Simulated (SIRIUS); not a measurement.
Runs of SIRIUS 7.12.0 on HfB. It takes space group Fm-3m (No. 225, cubic). The conventional cell has a = 4.620 Å, b = 4.620 Å, c = 4.620 Å, α = 90.00°, β = 90.00°, γ = 90.00°. Hf (site symmetry m-3m) has 6 B at 2.31 Å as nearest neighbours. B (site symmetry m-3m) is surrounded by 6 Hf at 2.31 Å. 

```tsv
task	level	potentials or basis	cell	k mesh	optimizer	fmax	max steps	target pressure	gap on the mesh (eV)	pressure (GPa)	relaxed volume (Å³/atom)
single point	PBEsol	PseudoDojo 0.4.1 PBEsol standard (scalar relativistic)	as given	10 × 10 × 10	-	-	-	-	none	(a)	-
relaxation of cell and atoms	revPBE+D3(BJ)	PseudoDojo 0.4.1 PBE standard (scalar relativistic)	relaxed	7 × 7 × 7	BFGS	0.02 eV/Å	30	0 GPa	none	0.1	13.69
relaxation of cell and atoms	revPBE+D3	PseudoDojo 0.4.1 PBE standard (scalar relativistic)	relaxed	7 × 7 × 7	BFGS	0.02 eV/Å	30	0 GPa	none	0.1	13.81
relaxation of cell and atoms	revPBE+D4	PseudoDojo 0.4.1 PBE standard (scalar relativistic)	relaxed	7 × 7 × 7	BFGS	0.02 eV/Å	30	0 GPa	none	0.1	(b)
relaxation of cell and atoms	revPBE	PseudoDojo 0.4.1 PBE standard (scalar relativistic)	relaxed	7 × 7 × 7	BFGS	0.02 eV/Å	30	0 GPa	none	0.2	14.32
```

Alike in all rows: no spin polarisation; cutoff (eV) 1054; smearing fermi-dirac 0.05 eV.

Q: Estimate the missing entries.

A: (a) 24.6; (b) 13.78.

Caveats: the potentials were made for another functional, which shifts forces and pressure (some runs); pairwise dispersion overbinds metals, which lowers pressure and volume (some runs); so large a pressure means that the cell lies far from this level's equilibrium, or that cutoff or potentials fall short (some runs); the volume moved by over 15 % (some runs).

A k mesh can miss the band edges, and the runs leave out spin-orbit coupling on Hf.

A gap of «none» marks a metal or a gap under the smearing width.

Not every run made on this cell is shown here.

Wall times with 2 atoms in the input: PBEsol single point, 25 s; revPBE+D3(BJ) cell relaxation, 48 s; revPBE+D3 cell relaxation, 48 s; revPBE cell relaxation, 49 s; revPBE+D4 cell relaxation, 81 s. They ran on one thread of Intel Xeon 6975P-C (Granite Rapids). Each time covers all that its run computed. The hosts were shared, so the times are rough.
